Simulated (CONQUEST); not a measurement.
The system is CaPb.

```
Pb Ca
1.0
     3.56664    0.00000    0.00000
     0.00000    3.56664    0.00000
     0.00000    0.00000    4.62751
Pb Ca
1 1
Direct
  0.50000 0.50000 0.50000
  0.00000 0.00000 0.00000
```

The cell comes from a database or a generator and needn't be the stable form of this composition.

| Item | Value |
| --- | --- |
| Program | CONQUEST 1.3 |
| Task | single point |
| Functional | PBE |
| Potentials or basis | PseudoDojo NC PBE, DZP, grid cutoff 120 Ha |
| k mesh | 8 × 8 × 6 |
| Occupations | fermi-dirac, width 0.05 eV |
| Spin | no spin polarisation |

On this cell: pressure 1.1 GPa; largest force under 0.003 eV/Å; band gap on the k mesh none (metal or under the smearing width).

The same run follows on a disturbed copy (atoms moved at random, drawn with an rms of 0.05 Å):

```
CELL_PARAMETERS angstrom
3.56664 0.00000 0.00000
0.00000 3.56664 0.00000
0.00000 0.00000 4.62751
ATOMIC_POSITIONS crystal
Pb 0.50229 0.50443 0.49709
Ca 0.99508 0.01138 0.99910
```

Task: What does the disturbed cell give?

Result: The energy (extrapolated to zero smearing) moves by +0.6 meV/atom; pressure 1.1 GPa; largest force 0.070 eV/Å; band gap on the k mesh none (metal or under the smearing width).

Forces in eV/Å, atoms in the order of the input:
```
Pb  -0.048  0.042  0.028
Ca   0.038 -0.040 -0.034
```

Stress tensor (GPa, compression positive):
```
 1.32  0.00  0.00
 0.00  1.36 -0.01
 0.00 -0.01  0.71
```

The forces don't sum to zero, so they hold noise of the program's grid.

Caveats: the basis of atomic orbitals isn't converged, which shifts pressures, moduli and gaps.

Cost: of two timed runs behind this (PBE single point), the shorter took 41 s of wall time and the longer 42 s, on one thread of AMD EPYC 9R45 (Zen 5). Launch command: `Conquest`. The hosts were shared, so the times are rough.
